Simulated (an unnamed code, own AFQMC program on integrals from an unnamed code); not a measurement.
# The boron atom (doublet): quantum Monte Carlo beside coupled cluster, cc-pVDZ

How near does AFQMC come to the top of the ladder for the boron atom (doublet)?

The runs use the unnamed code, Gaussian basis, and an in-house AFQMC program on its integrals; all values are calculated; cc-pVDZ, frozen cores.

Plan: Full CI; PBE (unrestricted); r2SCAN (unrestricted); PBE0 (unrestricted); B3LYP (unrestricted); wB97M-V (unrestricted); B2PLYP (unrestricted); CCSD(T) on UHF; Full CI; Full CI (quartet); Phaseless AFQMC, CISD trial on UHF; Phaseless AFQMC, single-determinant trial on UHF; Free-projection AFQMC, CISD trial on UHF.

## (1) The atom

A free atom, in its lowest state of this spin that the program finds.

1 atom, charge 0, spin multiplicity 2.

## (2) Full CI

File in.yaml:

```yaml
crystal:
  periodic: [false, false, false]
  atoms:
    - {symbol: B, position_ang: [0.000000, 0.000000, 0.000000]}
basis:
  gaussian: {orbitals: cc-pVDZ}
magnetization: {spin_polarized: false, initial_magnetization: 1}
correlation: {method: fci, electrons: outside_noble_gas}
```

Launch:

```bash
> dft run in.yaml --threads 1 --pin off --events-out ev --progress --plain --max-ram 15360MiB --backend cuda --devices 0, --max-vram 18GiB
```

The program printed:

```text
Functional definition: HF
  name "HF"
  cite "Fock, Z. Phys. 61, 126 (1930) doi:10.1007/BF01340294"
  parent pbe
  exchange = exact_x
  correlation = 0
92 factors; integrals over basis functions are off by at most 2.1e-8 eV
mean field evaluation 1: about -667.0795 eV, gradient 3.8e0 eV
mean field evaluation 2: about -667.0795 eV, gradient 3.8e0 eV
mean field evaluation 4: about -667.4026 eV, gradient 5.6e-1 eV
mean field evaluation 8: about -667.4025 eV, gradient 1.7e-2 eV
mean field evaluation 16: about -667.4025 eV, gradient 1.8e-4 eV
mean field evaluation 32: about -667.4025 eV, gradient 1.7e-3 eV
mean field -667.40253844 eV, -24.5265909058 hartree, gradient 7.0e-6 eV, S^2 0.750000; 3 other end points of the search recorded, 0 dependent functions left out
mean field evaluation 64: about -667.4943 eV, gradient 2.4e-4 eV
1 core orbitals not correlated: weight in the atoms' cores, before any rotation towards them, 1.000 or more for the frozen orbitals, at most 0.000 for the correlated occupied ones
reference -667.40253844 eV, -24.5265909058 hartree; 2, 1 occupied and 11, 12 virtual orbitals, 92 factors
state -669.12139115 eV, -24.5897575780 hartree
Total energy: -669.12139115 eV, -24.5897575780 hartree
```

Run time: 3 s. Hardware: 1 × NVIDIA H100 80GB HBM3 with 1 thread of AMD EPYC 7R13 (Zen 3), shared host.

From the report: 132 determinants, symmetry B3u.

## (3) PBE (unrestricted)

File in.yaml:

```yaml
crystal:
  periodic: [false, false, false]
  atoms:
    - {symbol: B, position_ang: [0.000000, 0.000000, 0.000000]}
basis:
  gaussian: {orbitals: cc-pVDZ}
magnetization: {spin_polarized: true, initial_magnetization: 1}
hamiltonian: {xc: {name: PBE}}
output: {orbitals: {seedname: orbitals}}
```

Launch:

```bash
> dft run in.yaml --threads 1 --pin off --events-out ev --progress --plain --max-ram 5120MiB --backend cpu
```

The program printed:

```text
Functional definition: PBE
  name "PBE"
  cite "Perdew, Burke & Ernzerhof, Phys. Rev. Lett. 77, 3865 (1996) doi:10.1103/PhysRevLett.77.3865"
  parent pbe
  parameter kappa = 0.804
  parameter beta = 0.06672455060314922
  exchange = pbe_x(kappa = kappa, mu = beta*pi^2/3)
  correlation = pbe_c(beta = beta)
143 factors; their error is unknown
mean field evaluation 1: about -669.5381 eV, gradient 2.6e0 eV
mean field evaluation 2: about -669.6014 eV, gradient 8.1e-1 eV
mean field evaluation 4: about -669.6091 eV, gradient 2.0e-3 eV
mean field evaluation 8: about -669.5963 eV, gradient 7.0e-5 eV
mean field evaluation 16: about -669.5963 eV, gradient 4.2e-5 eV
mean field evaluation 32: about -669.5134 eV, gradient 2.7e0 eV
mean field -669.59628262 eV, -24.6072095177 hartree, gradient 6.4e-6 eV, S^2 0.752587; 6 other end points of the search recorded, 0 dependent functions left out
reference -669.59630541 eV, -24.6072103551 hartree; 3, 2 occupied and 11, 12 virtual orbitals, 143 factors
Total energy: -669.59630541 eV, -24.6072103551 hartree
```

Run time: 0.49 s. Hardware: 1 thread of AMD EPYC 7R13 (Zen 3), shared host.

From the report: ⟨S²⟩ of the determinant 0.753 (pure doublet: 0.75).

## (4) r2SCAN (unrestricted)

in.yaml, as its differences from that of step 3:

```diff
@@ -7,3 +7,2 @@
 magnetization: {spin_polarized: true, initial_magnetization: 1}
-hamiltonian: {xc: {name: PBE}}
-output: {orbitals: {seedname: orbitals}}
+hamiltonian: {xc: {name: r2SCAN}}
```

The command is unchanged.

The program printed:

```text
Functional definition: r2SCAN
  name "r2SCAN"
  cite "Furness, Kaplan, Ning, Perdew & Sun, J. Phys. Chem. Lett. 11, 8208 (2020) doi:10.1021/acs.jpclett.0c02405"
  cite "Furness, Kaplan, Ning, Perdew & Sun, J. Phys. Chem. Lett. 11, 9248 (2020) doi:10.1021/acs.jpclett.0c03077"
  parent r2scan
  parameter k0 = 0.174
  parameter k1 = 0.065
  parameter a1 = 4.9479
  exchange = r2scan_x(k0 = k0, k1 = k1, a1 = a1)
  correlation = r2scan_c
143 factors; their error is unknown
mean field evaluation 1: about -670.2684 eV, gradient 2.7e0 eV
mean field evaluation 2: about -670.3387 eV, gradient 5.5e-1 eV
mean field evaluation 4: about -670.3422 eV, gradient 5.0e-3 eV
mean field evaluation 8: about -670.3297 eV, gradient 4.5e-4 eV
mean field evaluation 16: about -670.3297 eV, gradient 7.2e-6 eV
mean field -670.32968105 eV, -24.6341614128 hartree, gradient 4.1e-6 eV, S^2 0.755636; 2 other end points of the search recorded, 0 dependent functions left out
reference -670.32968887 eV, -24.6341617001 hartree; 3, 2 occupied and 11, 12 virtual orbitals, 143 factors
Total energy: -670.32968887 eV, -24.6341617001 hartree
```

It took 0.7 s on 1 thread of AMD EPYC 7R13 (Zen 3), shared host.

From the report: ⟨S²⟩ of the determinant 0.756 (pure doublet: 0.75).

## (5) PBE0 (unrestricted)

in.yaml, as its differences from that of step 4:

```diff
@@ -7,2 +7,3 @@
 magnetization: {spin_polarized: true, initial_magnetization: 1}
-hamiltonian: {xc: {name: r2SCAN}}
+hamiltonian: {xc: {name: PBE0}}
+output: {orbitals: {seedname: orbitals}}
```

Launched as before.

The program printed:

```text
Functional definition: PBE0
  name "PBE0"
  cite "Adamo & Barone, J. Chem. Phys. 110, 6158 (1999) doi:10.1063/1.478522"
  cite "Perdew, Burke & Ernzerhof, Phys. Rev. Lett. 77, 3865 (1996) doi:10.1103/PhysRevLett.77.3865"
  parent pbe
  parameter a = 0.25
  parameter kappa = 0.804
  parameter beta = 0.06672455060314922
  exchange = (1 - a)*pbe_x(kappa = kappa, mu = beta*pi^2/3) + a*exact_x
  correlation = pbe_c(beta = beta)
71 factors; integrals over basis functions are off by at most 6.9e-5 eV
mean field evaluation 1: about -669.7725 eV, gradient 2.3e0 eV
mean field evaluation 2: about -669.8282 eV, gradient 4.6e-1 eV
mean field evaluation 4: about -669.8305 eV, gradient 4.7e-1 eV
mean field evaluation 8: about -669.8333 eV, gradient 2.7e-4 eV
mean field -669.83332434 eV, -24.6159206403 hartree, gradient 8.3e-6 eV, S^2 0.753232; 0 other end points of the search recorded, 0 dependent functions left out
reference -669.83334169 eV, -24.6159212779 hartree; 3, 2 occupied and 11, 12 virtual orbitals, 71 factors
Total energy: -669.83334169 eV, -24.6159212779 hartree
```

Run time: 0.26 s. Hardware: 1 thread of AMD EPYC 7R13 (Zen 3), shared host.

From the report: ⟨S²⟩ of the determinant 0.753 (pure doublet: 0.75).

## (6) B3LYP (unrestricted)

in.yaml, as its differences from that of step 5:

```diff
@@ -7,3 +7,2 @@
 magnetization: {spin_polarized: true, initial_magnetization: 1}
-hamiltonian: {xc: {name: PBE0}}
-output: {orbitals: {seedname: orbitals}}
+hamiltonian: {xc: {name: B3LYP}}
```

The command is unchanged.

The program printed (excerpt; [...] marks lines left out):

```text
Functional definition: B3LYP
  name "B3LYP"
  cite "Stephens, Devlin, Chabalowski & Frisch, J. Phys. Chem. 98, 11623 (1994) doi:10.1021/j100096a001"
  cite "Becke, Phys. Rev. A 38, 3098 (1988) doi:10.1103/PhysRevA.38.3098"
  cite "Lee, Yang & Parr, Phys. Rev. B 37, 785 (1988) doi:10.1103/PhysRevB.37.785"
  cite "Vosko, Wilk & Nusair, Can. J. Phys. 58, 1200 (1980) doi:10.1139/p80-159"
[...]
71 factors; integrals over basis functions are off by at most 6.9e-5 eV
[...]
mean field -671.05637216 eV, -24.6608668186 hartree, gradient 1.1e-6 eV, S^2 0.752702; 0 other end points of the search recorded, 0 dependent functions left out
reference -671.05651811 eV, -24.6608721822 hartree; 3, 2 occupied and 11, 12 virtual orbitals, 71 factors
Total energy: -671.05651811 eV, -24.6608721822 hartree
```

It took 0.26 s on 1 thread of AMD EPYC 7R13 (Zen 3), shared host.

From the report: ⟨S²⟩ of the determinant 0.753 (pure doublet: 0.75).

## (7) wB97M-V (unrestricted)

in.yaml, as its differences from that of step 6:

```diff
@@ -7,2 +7,3 @@
 magnetization: {spin_polarized: true, initial_magnetization: 1}
-hamiltonian: {xc: {name: B3LYP}}
+hamiltonian: {xc: {name: wB97M-V}}
+output: {orbitals: {seedname: orbitals}}
```

Same command.

The program printed (excerpt; [...] marks lines left out):

```text
Functional definition: wB97M-V
  name "wB97M-V"
  cite "Mardirossian & Head-Gordon, J. Chem. Phys. 144, 214110 (2016) doi:10.1063/1.4952647"
  cite "Becke, J. Chem. Phys. 107, 8554 (1997) doi:10.1063/1.475007"
  cite "Vydrov & Van Voorhis, J. Chem. Phys. 133, 244103 (2010) doi:10.1063/1.3521275"
  # Of w^i u^j: cxij and so on, Table III.
[...]
  gx(w, u) = 1 - cx + cx01*u + cx10*w
  gss(w, u) = css00 + css04*u^4 + css10*w + css20*w^2 + css43*w^4*u^3
  gos(w, u) = cos00 + cos10*w + (cos20 + cos21*u)*w^2 + (cos60 + cos61*u)*w^6
[...]
      + integral(e_c_pw_mod_opposite_spin*gos(b97_w_opposite, b97_u_opposite)) + vv10(b, c)
71 factors; integrals over basis functions are off by at most 6.9e-5 eV
39 factors; integrals over basis functions are off by at most 1.9e-5 eV
[...]
mean field -670.65931295 eV, -24.6462751617 hartree, gradient 8.6e-5 eV, S^2 0.750586; 0 other end points of the search recorded, 0 dependent functions left out
reference -670.65933663 eV, -24.6462760319 hartree; 3, 2 occupied and 11, 12 virtual orbitals, 71 factors
Total energy: -670.65933663 eV, -24.6462760319 hartree
```

Wall time 0.63 s (1 thread of AMD EPYC 7R13 (Zen 3), shared host).

From the report: ⟨S²⟩ of the determinant 0.751 (pure doublet: 0.75).

## (8) B2PLYP (unrestricted)

File in.yaml:

```yaml
crystal:
  periodic: [false, false, false]
  atoms:
    - {symbol: B, position_ang: [0.000000, 0.000000, 0.000000]}
basis:
  gaussian: {orbitals: cc-pVDZ}
magnetization: {spin_polarized: true, initial_magnetization: 1}
hamiltonian: {xc: {name: B2PLYP}}
correlation: {electrons: outside_noble_gas}
```

The command is unchanged.

The program printed (excerpt; [...] marks lines left out):

```text
Functional definition: B2PLYP
  name "B2PLYP"
  cite "Grimme, J. Chem. Phys. 124, 034108 (2006) doi:10.1063/1.2148954"
  cite "Becke, Phys. Rev. A 38, 3098 (1988) doi:10.1103/PhysRevA.38.3098"
  cite "Lee, Yang & Parr, Phys. Rev. B 37, 785 (1988) doi:10.1103/PhysRevB.37.785"
[...]
71 factors; integrals over basis functions are off by at most 6.9e-5 eV
[...]
mean field -669.87707167 eV, -24.6175283249 hartree, gradient 2.9e-6 eV, S^2 0.754233; 0 other end points of the search recorded, 0 dependent functions left out
1 core orbitals not correlated: weight in the atoms' cores, before any rotation towards them, 1.000 or more for the frozen orbitals, at most 0.000 for the correlated occupied ones
reference -669.87716446 eV, -24.6175317350 hartree; 2, 1 occupied and 11, 12 virtual orbitals, 71 factors
second order -1.32116154 eV of doubles, -0.00000000 eV of singles
Total energy: -670.23387808 eV, -24.6306407185 hartree
```

Run time: 0.28 s. Hardware: 1 thread of AMD EPYC 7R13 (Zen 3), shared host.

From the report: ⟨S²⟩ of the determinant 0.754 (pure doublet: 0.75).

## (9) CCSD(T) on UHF

File in.yaml:

```yaml
crystal:
  periodic: [false, false, false]
  atoms:
    - {symbol: B, position_ang: [0.000000, 0.000000, 0.000000]}
basis:
  gaussian: {orbitals: cc-pVDZ}
magnetization: {spin_polarized: true, initial_magnetization: 1}
correlation: {method: ccsd_t, electrons: outside_noble_gas, hamiltonian_folder: ham}
```

Launch:

```bash
> dft run in.yaml --threads 1 --pin off --events-out ev --progress --plain --max-ram 15360MiB --backend cuda --devices 0, --max-vram 18GiB
```

The program printed (excerpt; [...] marks lines left out):

```text
Functional definition: HF
  name "HF"
  cite "Fock, Z. Phys. 61, 126 (1930) doi:10.1007/BF01340294"
  parent pbe
[...]
71 factors; integrals over basis functions are off by at most 6.9e-5 eV
[...]
mean field -667.49425481 eV, -24.5299614204 hartree, gradient 9.0e-6 eV, S^2 0.757452; 6 other end points of the search recorded, 0 dependent functions left out
1 core orbitals not correlated: weight in the atoms' cores, before any rotation towards them, 1.000 or more for the frozen orbitals, at most 0.000 for the correlated occupied ones
reference -667.49425481 eV, -24.5299614204 hartree; 2, 1 occupied and 11, 12 virtual orbitals, 71 factors
second order -0.99350277 eV of doubles, -0.00000000 eV of singles
cycle   1  -1.34119773 eV  change   -3.5e-1 eV  update   6.2e-2
[...]
cycle   9  -1.59574584 eV  change   -3.6e-6 eV  update   3.6e-7
perturbative correction -0.02186187 eV, -0.0008034088 hartree
Total energy: -669.11186251 eV, -24.5894074070 hartree
```

Wall time 4 s (1 × NVIDIA H100 80GB HBM3 with 1 thread of AMD EPYC 7R13 (Zen 3), shared host).

From the report: ⟨S²⟩ of the determinant 0.757 (pure doublet: 0.75); correlation -1.6176 eV; T1 0.011; largest double amplitude 0.13.

This run also writes the integrals to the folder ham.

## (10) Full CI

File in.yaml:

```yaml
hamiltonian:
  integrals:
    folder: ../ham
correlation: {method: fci}
```

Same command.

The program printed:

```text
Functional definition: HF
  name "HF"
  cite "Fock, Z. Phys. 61, 126 (1930) doi:10.1007/BF01340294"
  parent pbe
  exchange = exact_x
  correlation = 0
reference -667.49425481 eV, -24.5299614204 hartree; 2, 1 occupied and 11, 12 virtual orbitals, 71 factors
state -669.12177273 eV, -24.5897716007 hartree
Total energy: -669.12177273 eV, -24.5897716007 hartree
```

It took 1.7 s on 1 × NVIDIA H100 80GB HBM3 with 1 thread of AMD EPYC 7R13 (Zen 3), shared host.

From the report: 132 determinants.

(Continued in part 2 of 2.)
